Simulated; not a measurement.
# HfGe (singlet): inputs that go wrong at distance Hf1–Ge2 = 2.593 Å

2 inputs are run for HfGe (singlet) as typed; the log has to tell whether the result can be used and what must change.

The runs use an electronic-structure code, Gaussian basis; the settings change from run to run.

60 further runs of the same task are left out: 21 for a known fault of the program, 32 that didn't finish, 7 set aside as unsound or not needed.

### 1 What is computed

The geometry derives from a PBE0/def2-TZVP stationary point (not a proven minimum). One bond is set to the value named and the two fragments are kept rigid. No spin-orbit coupling is included. Elements past krypton take def2 core potentials. The filled d shell of Ge may be among the frozen orbitals whatever the setting's name suggests; the logs give the count.

2 atoms, charge 0, spin multiplicity 1.

Atoms are counted from 1 here; the program's logs count them from 0.

Bond lengths: Hf1–Ge2 2.593 Å.

Geometry (Å):

```xyz
2
charge 0, multiplicity 1
Hf    0.0000    0.0000    0.0000
Ge    0.0000    0.0000    2.5930
```

### 2 Try 1

File in.yaml:

```yaml
crystal:
  periodic: [false, false, false]
  atoms:
    - {symbol: Hf, position_ang: [0.000000, 0.000000, 0.000000]}
    - {symbol: Ge, position_ang: [0.000000, 0.000000, 2.593000]}
basis:
  gaussian: {orbitals: def2-SVP}
correlation: {active_space: {window: {electrons: 0, orbitals: 1}}}
scf: {lower_state_search: light}
```

On the command line:

```sh
dft run in.yaml --threads 1 --pin off --events-out ev --progress --plain --max-ram 2393MiB
```

Standard output:

```text
Functional definition: HF
  name "HF"
  cite "Fock, Z. Phys. 61, 126 (1930) doi:10.1007/BF01340294"
  parent pbe
  exchange = exact_x
  correlation = 0
637 factors; integrals over basis functions are off by at most 5.2e-4 eV
mean field evaluation 1: about -57746.5596 eV, gradient 3.3e1 eV
mean field evaluation 2: about -57746.5888 eV, gradient 3.3e1 eV
mean field evaluation 4: about -57752.5759 eV, gradient 7.2e0 eV
mean field evaluation 8: about -57752.8160 eV, gradient 8.2e-1 eV
mean field evaluation 16: about -57752.8302 eV, gradient 2.3e-2 eV
mean field evaluation 32: about -57752.8302 eV, gradient 4.1e-5 eV
mean field evaluation 64: about -57746.9941 eV, gradient 2.3e1 eV
mean field evaluation 96: about -57753.1268 eV, gradient 3.8e-3 eV
mean field evaluation 128: about -57752.8302 eV, gradient 5.2e-3 eV
mean field evaluation 160: about -57752.8301 eV, gradient 3.2e-2 eV
mean field evaluation 192: about -57752.3117 eV, gradient 9.6e0 eV
mean field evaluation 224: about -57753.1267 eV, gradient 1.7e-1 eV
mean field evaluation 256: about -57752.8270 eV, gradient 6.2e-1 eV
mean field evaluation 288: about -57752.9969 eV, gradient 3.2e0 eV
mean field evaluation 320: about -57751.1760 eV, gradient 1.3e0 eV
mean field evaluation 352: about -57753.1262 eV, gradient 1.9e-1 eV
mean field evaluation 384: about -57752.8276 eV, gradient 2.2e-1 eV
mean field -57753.12682156 eV, -2122.3882642169 hartree, gradient 3.4e-6 eV, S^2 0.000000; 16 other end points of the search recorded, 0 dependent functions left out
reference -57753.12682156 eV, -2122.3882642169 hartree; 22, 22 occupied and 42, 42 virtual orbitals, 637 factors
state -57753.12682156 eV, -2122.3882642169 hartree
WARN: a failure stopped the search among other active orbitals (see `irrep_search_failure`), so a lower minimum may lie there
Total energy: -57753.12682156 eV, -2122.3882642169 hartree
```

It took 18 s on 1 thread of Arm Neoverse V1, shared host.

The program accepted this input and the run converged. From the report: 1 determinant; active occupations 0.00. With so small a space the active step adds no correlation: the energy is the mean field's. The report marks this result as in doubt.

### 3 Try 2

File in.yaml:

```yaml
crystal:
  periodic: [false, false, false]
  atoms:
    - {symbol: Hf, position_ang: [0.000000, 0.000000, 0.000000]}
    - {symbol: Ge, position_ang: [0.000000, 0.000000, 2.593000]}
basis:
  gaussian: {orbitals: def2-SVP}
correlation: {active_space: {window: {electrons: 2, orbitals: 2}, places: [1, 2]}}
accuracy: high
```

The command is unchanged.

Standard output:

```text
Error: invalid value for `correlation.active_space`: name one of window, places and ras
```

Run time: 0.03 s. Hardware: 1 thread of Arm Neoverse V1, shared host.

What is wrong: The run was refused. The active space is defined twice. Fix: keep one definition.

### 4 How the runs ended

| try | level | ended | cause | time |
| --- | --- | --- | --- | --- |
| 1 | CASSCF(0,1)/def2-SVP | converged |  | 18 s |
| 2 | CASSCF(2,2)/def2-SVP | refused | the active space is defined twice | 0.03 s |

1 converged, 1 refused.
